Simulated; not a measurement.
**GdNi (Cmcm): equation of state**

How stiff is GdNi (Cmcm)? Energies and pressures are computed at volumes on both sides of the relaxed cell and fitted.

Program: an electronic-structure code. Level of theory: DFT PBE, scalar-relativistic, plane waves, PAW. These are calculated values, not measurements.

## Step 1: Starting point

The structure is orthorhombic, space group Cmcm (No. 63). Conventional cell: a = 3.784 Å, b = 10.362 Å, c = 4.214 Å, α = 90.00°, β = 90.00°, γ = 90.00°. Around Gd (site symmetry m2m) lie 7 Ni at 2.89 to 3.00 Å. Ni (site symmetry m2m) has 2 Ni at 2.58 Å and 7 Gd at 2.89 to 3.00 Å as nearest neighbours.

As a file:

```cif
data_structure
_symmetry_space_group_name_H-M 'Cmcm'
_symmetry_Int_Tables_number 63
_cell_length_a 3.7837
_cell_length_b 10.3622
_cell_length_c 4.2145
_cell_angle_alpha 90.000
_cell_angle_beta 90.000
_cell_angle_gamma 90.000
_cell_volume 165.24
loop_
_atom_site_label
_atom_site_type_symbol
_atom_site_symmetry_multiplicity
_atom_site_Wyckoff_symbol
_atom_site_fract_x
_atom_site_fract_y
_atom_site_fract_z
_atom_site_occupancy
Gd1 Gd 4 c 0.50000 0.63889 0.25000 1
Ni1 Ni 4 c 0.50000 0.92800 0.25000 1
```

An earlier run at PBE left this cell at 20.655 Å³/atom and 0.00 GPa (12×12×10 mesh).

Volume factors to run: 0.980, 1.020, 0.960, 1.040.

## Step 2: At 0.980 of the relaxed volume

File input.yaml:

```yaml
crystal:
  lattice:
    - [1.8791297398, -5.1463388786, 0.0]
    - [1.8791297398, 5.1463388786, 0.0]
    - [0.0, 0.0, 4.1861687973]
  atoms:
    - { symbol: Gd, position: [0.8611115662, 0.1388884338, 0.25], spin: 7.69 }
    - { symbol: Gd, position: [0.1388884338, 0.8611115662, 0.75], spin: 7.69 }
    - { symbol: Ni, position: [0.571996842, 0.428003158, 0.25], spin: -0.05 }
    - { symbol: Ni, position: [0.428003158, 0.571996842, 0.75], spin: -0.05 }
basis:
  ecutwfc: 420
  ecutrho_ratio: 4
kpoints:
  mp_grid: { grid: [12, 12, 10] }
hamiltonian:
  xc: pbe
scf:
  occupations: { method: gaussian, width: 0.05 }
output:
  forces: true
  stress: true
  eigenvalues: true
  populations: true
magnetization:
  spin_polarized: true
relax:
  f_tol: 0.01
  max_steps: 40
  cell: { stress_tol: 0.1, fix: [volume] }
```

Started as:

```sh
dft run input.yaml --threads 4 --pin off --max-ram 10240MiB --backend cpu --events-out ev --progress --plain --runs-dir out
```

The program printed:

```text
Warning: RAYON_NUM_THREADS=4 ignored (pool sized by the plan → 4); use --threads N
Gd: projections on atomic orbitals take those of the free atom [Kr 4d10] 4f7 5s2 5p6 5d1 6s2, of charge +0.00 (hamiltonian.pseudopotentials.projection_atoms); the dataset's partial waves leave at most 2.5e-4 of an orbital's norm unspanned inside its sphere
Engine: dft, aarch64-unknown-linux-gnu
Pseudopotentials: kind: paw
Pseudopotential: Gd, paw, valence charge 18, recommended cutoff 420 eV (normal), Gd.paw
Pseudopotential: Ni, paw, valence charge 18, recommended cutoff 420 eV (normal), Ni.paw
Functional definition: PBE
  parameter kappa = 0.804
  parameter beta = 0.06672455060314922
  exchange = pbe_x(kappa = kappa, mu = beta*pi^2/3)
  correlation = pbe_c(beta = beta)
Crystal: 4 atoms, lattice volume = 80.966 Å³
Basis set: ecut = 420 eV, 1603 PW (Γ), exchange–correlation on 80×80×60 points (8 copies of the dense FFT grid, shifted against one another)
Bands: 53, of which v1, the nominal top of the filled ones, is band 36 counted from 1 (35 counted from 0)
Symmetry: 8 space group operations
Space group: Cmcm (ITA 63), of the structure as read, at distance tolerance 4.3e-5 Å
Magnetic group: BNS 63.457 (UNI 555), of the structure as read, at distance tolerance 4.3e-5 Å
k-points: 258 of 1440
Non-local potential: Gd, projectors of the file, l = 0: 3, l = 1: 2, l = 2: 2, l = 3: 3
Non-local potential: Ni, projectors of the file, l = 0: 3, l = 1: 2, l = 2: 3, l = 3: 1
PAW form: soft (Blöchl's): semilocal exchange-correlation on the pseudo side does not see the compensation charge
PAW one-centre angular grid: Gd, 590 points (default); XC on 64 Gauss nodes
PAW one-centre angular grid: Ni, 590 points (default); XC on 64 Gauss nodes
Initial density: superposition of atomic densities (chi_scale 0.1, normalization cell)
Starting moments: Σ|m| = 15.48 μB on 4 of 4 sites
Initial wavefunctions: pseudopotential atomic-orbital guess
Functional: x = pbe(κ = 0.804, μ = 0.2195149727645171), c = pbe(β = 0.06672455060314922)
SCF iter   1: F=—  HF=-30341.913759 eV  |F-HF|=—  |Δ(HF+E_count)|=         —  Δρ=3.64e-2 (↑1.58e-2 ↓3.64e-2)  dr2=2.80e0  dr2_m=2.49e-1  M=14.248 μB ∫|m|=14.359 μB  β_m=0.30  ethr=3.10e-3  ⟨swp⟩=6.0  Hψ=90366  notcnv=0  defer=25
Mixer restart at iter 1: flushing history
preconditioner: auto → Kerker (q_TF=auto, 2.675 Å⁻¹)  [metal: Δε(μ)=0.001 eV  Ē_g=9.123 eV  σ=0.050 eV  W_gap=0.01  n_scr=26 (ndim 8)  ℏωp=29.8 eV  f_vac=0.000  D(μ)=4.12/eV (n_scr^D=40)]
spin=Collinear: Kerker preconditioning applied to the charge; magnetization (m = ρ↑ − ρ↓) channel mixes plain (no charge-response kernel on spin).
SCF iter   2: F=—  HF=-30343.337776 eV  |F-HF|=—  |Δ(HF+E_count)|=    1.42e0  Δρ=3.24e-2 (↑1.93e-2 ↓3.24e-2)  dr2=2.91e0  dr2_m=2.02e-1  M=14.272 μB ∫|m|=14.373 μB  β_m=0.65  ethr=3.10e-3  ⟨swp⟩=2.4  Hψ=39397  notcnv=0  defer=2291
SCF iter   3: F=—  HF=-30345.380167 eV  |F-HF|=—  |Δ(HF+E_count)|=    2.04e0  Δρ=2.12e-2 (↑1.30e-2 ↓2.12e-2)  dr2=1.69e0  dr2_m=9.11e-2  M=14.320 μB ∫|m|=14.417 μB  β_m=0.64  ethr=3.10e-3  ⟨swp⟩=3.1  Hψ=49553  notcnv=0  defer=2291
SCF iter   4: F=—  HF=-30345.597081 eV  |F-HF|=—  |Δ(HF+E_count)|=   2.17e-1  Δρ=1.20e-2 (↑1.07e-2 ↓1.20e-2)  dr2=6.20e-1  dr2_m=6.08e-4  M=14.412 μB ∫|m|=14.521 μB  β_m=0.65  ethr=2.35e-3  ⟨swp⟩=3.5  Hψ=51613  notcnv=0  defer=2323
SCF iter   5: F=—  HF=-30345.263904 eV  |F-HF|=—  |Δ(HF+E_count)|=   3.33e-1  Δρ=1.41e-2 (↑1.41e-2 ↓1.31e-2)  dr2=3.34e-1  dr2_m=1.71e-3  M=14.438 μB ∫|m|=14.568 μB  β_m=0.77  ethr=8.61e-4  ⟨swp⟩=3.3  Hψ=55738  notcnv=0  defer=2337
SCF iter   6: F=—  HF=-30345.476868 eV  |F-HF|=—  |Δ(HF+E_count)|=   2.13e-1  Δρ=1.22e-2 (↑1.22e-2 ↓1.13e-2)  dr2=2.87e-1  dr2_m=1.46e-3  M=14.429 μB ∫|m|=14.572 μB  β_m=0.88  ethr=4.64e-4  ⟨swp⟩=2.5  Hψ=48052  notcnv=0  defer=2355
SCF iter   7: F=—  HF=-30345.517462 eV  |F-HF|=—  |Δ(HF+E_count)|=         —  Δρ=1.76e-3 (↑1.76e-3 ↓1.47e-3)  dr2=5.00e-3  dr2_m=2.59e-4  M=14.415 μB ∫|m|=14.566 μB  β_m=0.88  ethr=3.99e-4  ⟨swp⟩=2.2  Hψ=39872  notcnv=0  defer=2353
Mixer restart at iter 7: flushing history
SCF iter   8: F=—  HF=-30345.524472 eV  |F-HF|=—  |Δ(HF+E_count)|=   7.01e-3  Δρ=2.49e-3 (↑2.48e-3 ↓2.49e-3)  dr2=1.06e-2  dr2_m=3.24e-5  M=14.413 μB ∫|m|=14.562 μB  β_m=0.88  ethr=6.94e-6  ⟨swp⟩=2.0  Hψ=56503  notcnv=0  defer=2334
SCF iter   9: F=—  HF=-30345.521415 eV  |F-HF|=—  |Δ(HF+E_count)|=   3.06e-3  Δρ=1.26e-3 (↑1.22e-3 ↓1.26e-3)  dr2=4.14e-3  dr2_m=2.76e-5  M=14.412 μB ∫|m|=14.563 μB  β_m=0.83  ethr=6.94e-6  ⟨swp⟩=2.0  Hψ=52353  notcnv=0  defer=2327
SCF iter  10: F=—  HF=-30345.521650 eV  |F-HF|=—  |Δ(HF+E_count)|=   2.35e-4  Δρ=8.00e-4 (↑8.00e-4 ↓7.59e-4)  dr2=1.32e-3  dr2_m=2.09e-5  M=14.411 μB ∫|m|=14.560 μB  β_m=0.64  ethr=5.75e-6  ⟨swp⟩=2.0  Hψ=35122  notcnv=0  defer=2327
SCF iter  11: F=—  HF=-30345.521296 eV  |F-HF|=—  |Δ(HF+E_count)|=   3.54e-4  Δρ=6.65e-5 (↑5.46e-5 ↓6.65e-5)  dr2=1.21e-5  dr2_m=1.13e-6  M=14.410 μB ∫|m|=14.558 μB  β_m=0.70  ethr=1.84e-6  ⟨swp⟩=2.1  Hψ=41411  notcnv=0  defer=2334
SCF iter  12: F=—  HF=-30345.521325 eV  |F-HF|=—  |Δ(HF+E_count)|=   2.86e-5  Δρ=1.31e-4 (↑1.31e-4 ↓9.88e-5)  dr2=3.10e-5  dr2_m=2.88e-7  M=14.410 μB ∫|m|=14.558 μB  β_m=0.70  ethr=1.68e-8  ⟨swp⟩=2.3  Hψ=41760  notcnv=0  defer=2334
SCF iter  13: F=—  HF=-30345.521326 eV  |F-HF|=—  |Δ(HF+E_count)|=   1.72e-6  Δρ=2.31e-5 (↑2.31e-5 ↓1.69e-5)  dr2=1.34e-6  dr2_m=2.08e-8  M=14.411 μB ∫|m|=14.558 μB  β_m=0.85  ethr=1.68e-8  ⟨swp⟩=2.1  Hψ=36949  notcnv=0  defer=2333
SCF iter  14: F=—  HF=-30345.521326 eV  |F-HF|=—  |Δ(HF+E_count)|=   1.05e-7  Δρ=5.18e-6 (↑3.46e-6 ↓5.18e-6)  dr2=1.03e-7  dr2_m=1.49e-9  M=14.411 μB ∫|m|=14.559 μB  β_m=0.93  ethr=1.86e-9  ⟨swp⟩=2.0  Hψ=37307  notcnv=0  defer=2333
SCF iter  15: F=—  HF=-30345.521326 eV  |F-HF|=—  |Δ(HF+E_count)|=   2.87e-8  Δρ=3.85e-6 (↑2.74e-6 ↓3.85e-6)  dr2=2.82e-8  dr2_m=3.89e-10  M=14.411 μB ∫|m|=14.559 μB  β_m=0.96  ethr=1.44e-10  ⟨swp⟩=2.1  Hψ=36342  notcnv=0  defer=2333
SCF iter  16: F=-30345.521326 eV  HF=-30345.521326 eV  |F-HF|=2.02e-9  |Δ(HF+E_count)|=   1.27e-9  Δρ=1.09e-6 (↑7.63e-7 ↓1.09e-6)  dr2=2.23e-9  dr2_m=3.46e-11  M=14.411 μB ∫|m|=14.559 μB  ethr=3.92e-11  ⟨swp⟩=11.0  Hψ=110774  notcnv=0
SCF 1 converged in 16 iterations: F = -30345.521326 eV  dr2 = 2.23e-9
relax step   1: F+E_penalty+E_count = -30345.52132640 eV  Δ(F+E_penalty+E_count) = +0.000e0 eV  max|allowed force component| = 5.137e-2 eV/Å  Δτ_max = 0.0000 Å  P = +1.617 GPa  Ω = 80.966 Å³  fix = [volume]  reactions: volume +1.617 GPa  (16 SCF iters, dr2 threshold 1.00e-7 eV, accepted)
[... 19 lines left out ...]
relax step   2: F+E_penalty+E_count = -30345.52024551 eV  Δ(F+E_penalty+E_count) = +1.081e-3 eV  max|allowed force component| = 1.092e-1 eV/Å  Δτ_max = 0.0175 Å  P = +1.430 GPa  Ω = 80.966 Å³  energy of the carried Pulay correction = +1.287e-17 eV  fix = [volume]  (11 SCF iters, dr2 threshold 1.65e-7 eV, rejected (line search))
[... 16 lines left out ...]
relax step   3: F+E_penalty+E_count = -30345.52175764 eV  Δ(F+E_penalty+E_count) = -4.312e-4 eV  max|allowed force component| = 1.857e-2 eV/Å  Δτ_max = 0.0053 Å  P = +1.535 GPa  Ω = 80.966 Å³  energy of the carried Pulay correction = +1.287e-17 eV  fix = [volume]  reactions: volume +1.535 GPa  (12 SCF iters, accepted)
[... 13 lines left out ...]
relax step   4: F+E_penalty+E_count = -30345.52186066 eV  Δ(F+E_penalty+E_count) = -1.030e-4 eV  max|allowed force component| = 1.001e-3 eV/Å  Δτ_max = 0.0045 Å  P = +1.501 GPa  Ω = 80.966 Å³  energy of the carried Pulay correction = +6.434e-18 eV  fix = [volume]  reactions: volume +1.501 GPa  (9 SCF iters, dr2 threshold 2.15e-8 eV, accepted)
[... 13 lines left out ...]
relax step   5: F+E_penalty+E_count = -30345.52186009 eV  Δ(F+E_penalty+E_count) = +5.675e-7 eV  max|allowed force component| = 1.018e-3 eV/Å  Δτ_max = 0.0000 Å  P = +1.501 GPa  Ω = 80.966 Å³  fix = [volume]  reactions: volume +1.501 GPa  stress off target by 4.64e-2 GPa on what of the cell is left free  SCF on the basis re-selected at this cell (its energy is not comparable with the rows above)  (8 SCF iters)
basis re-selected at this cell: Δ(F+E_penalty+E_count) = +5.675e-7 eV, ΔP = +0.000 GPa vs the last step (what re-selecting the basis moved, of the pressure what is left beyond the Pulay correction that the steps carried, after the strain that the cell walked since its last selection, with what the two solves' SCF thresholds leave and, on support functions, any second-order correction that the steps lacked; it is no measure of the basis error at this ecutwfc). This SCF's stress stands 4.64e-2 GPa from its target on what of the cell is left free (relax.cell.stress_tol is 1.00e-1 GPa) and its largest allowed force component is 1.02e-3 eV/Å (relax.f_tol is 1.00e-2 eV/Å): within both
SCF converged after 8 iterations
Magnetization: 14.4081 μB (43.2041 up, 28.7959 down)
Absolute magnetization: 14.5559 μB (∫|ρ↑−ρ↓|, with the PAW one-centre terms)
Spin contamination: 0.0518 ħ² per cell (⟨S²⟩ above its minimum at these occupations)
Per-site moments (μB) at R_I (Å): [(6.986662292557025, 1.1870761107020946), (6.986662292557023, 1.1870761107020946), (-0.027415865321328628, 1.061964634222836), (-0.02741586532132738, 1.061964634222836)]
Free energy (F): -30345.521860 eV
Harris-Foulkes:  -30345.521860 eV  (|F-HF|=0.00e0)
Internal energy: -30345.517405 eV  (E = F + TS)
E sigma→0 (E₀):  -30345.519633 eV
Entropy (-TS):   -0.004455 eV (-1.114 meV/atom)
Fermi energy:    14.941133 eV
--- Per-component energies (eV) ---
  E_band       = -632.485413
  E_kinetic    = 1377.943422
  E_local      = -12415.250404  (includes V_loc(G=0)·N_el)
  E_nonlocal   = 1853.943611
  E_hartree    = 5273.465829
  E_xc         = -637.003182
  E_vxc        = -725.622579  (∫ρ·V_xc dr)
  E_paw        = -16164.420742  (= ΣΔE_a)
  E_vpaw       = -1270.431816  (= ΣTr[D̂ρ^β])
  E_aug_tail   = 0.000994  (compensation charges beyond the density's cutoff)
  E_ewald      = -9634.196932
  E_smearing   = -0.004455  (= −TS)
  E_closure    = 0.000000  (closes the sum)
  Σ components = -30345.521860   (vs F -30345.521860, Δ=0.00e0)
--- Forces (eV/Å), atoms counted from 1 ---
  atom   1  Gd    -0.00000000    -0.00101796     0.00000000
  atom   2  Gd     0.00000000     0.00101796    -0.00000000
  atom   3  Ni     0.00000000    -0.00040172    -0.00000000
  atom   4  Ni    -0.00000000     0.00040172     0.00000000
  max |Σ_I F_I| component: 5.42e-20 eV/Å
--- Stress (GPa, compression-positive) ---
        1.469118      -0.000000      -0.000000
       -0.000000       1.485840      -0.000000
       -0.000000      -0.000000       1.547116
  P = ⅓ Tr σ = 1.5007 GPa (15.007 kbar)
--- Band table (eV; the first three rows and the last of 516) ---
  k-point 0 ↑: bands = ["-87.9665", "-87.9594", "-48.3988", "-48.3842", "-48.3632", "-48.3619", "-48.3557", "-48.3480", "-29.8435", "-29.7767", "-7.5725", "-7.3876", "-7.1815", "-7.0846", "-7.0708", "-7.0530", "8.5578", "10.5844", "10.5954", "10.6021", "10.6139", "10.6269", "10.6402", "10.6466", "10.6593", "10.6751", "10.6822", "10.6924", "10.6968", "10.7005", "10.7131", "11.5993", "12.0402", "12.3347", "12.3971", "12.7272", "13.1871", "13.4785", "13.6136", "13.6199", "13.7129", "13.8849", "15.8140", "15.9383", "15.9540", "16.8032", "17.0516", "17.3312", "18.1992", "18.6285", "19.4614", "19.8620", "20.3046"]
[... 3 lines left out ...]
--- Relaxed structure (4 steps of the walk, 3 accepted, 1 SCFs on fresh bases) ---
  F+E_penalty+E_count = -30345.52186009 eV   max|allowed force component| = 1.018e-3 eV/Å   (the final SCF, on the basis selected at the relaxed cell)
  cell:  # Å, volume = 80.9658 Å³
    - [1.8772594254267014, -5.144486175354963, -6.2552569399556665e-34]
    - [1.8772594254267014, 5.144486175354963, 2.9090205578940734e-34]
    - [-3.7272334193559122e-34, 3.7272334193559122e-34, 4.191848561863982]
  atoms:
    - { symbol: Gd, position: [0.8606604995065212, 0.13933950049347876, 0.25000000000000006] }
    - { symbol: Gd, position: [0.13933950049347876, 0.8606604995065212, 0.7500000000000002] }
    - { symbol: Ni, position: [0.5726492862355907, 0.42735071376440925, 0.25000000000000006] }
    - { symbol: Ni, position: [0.42735071376440925, 0.5726492862355907, 0.7500000000000002] }
--- Löwdin populations: 4 sites ---
  site symbol       q [e]    m [muB]
     0     Gd     18.0796     7.2352
     1     Gd     18.0796     7.2352
     2     Ni     17.7573    -0.0438
     3     Ni     17.7573    -0.0438
  spilling = 0.004530 (of n_electrons = 72.000000)
```

It took 4.2 min on 4 threads of Arm Neoverse V1, shared host; peak memory 1.6 GiB.

Relaxation path:

| step | energy from step 1 (meV/atom) | largest force component (eV/Å) | pressure (GPa) | volume (Å³/atom) |
| --- | --- | --- | --- | --- |
| 1 | 0.0 | 0.051 | 1.62 | 20.241 |
| 2 | 0.3 | 0.109 | 1.43 | 20.241 |
| 3 | -0.1 | 0.019 | 1.53 | 20.241 |
| 4 | -0.1 | 0.001 | 1.50 | 20.241 |
| 5 | -0.1 | 0.001 | 1.50 | 20.241 |

Step 1 is the start. Step 2 was tried and not accepted. Step 5 repeats the geometry before it on a plane-wave basis chosen anew for the final cell, which leaves the energy as it was. The run keeps the 8 symmetry operations that it found, so it can't reach a distortion that breaks them.

In short: volume 20.241 Å³/atom, pressure 1.50 GPa, a metal on this mesh, moments in the atoms' spheres Gd 6.99 μB.

[end of part 1 of 4]
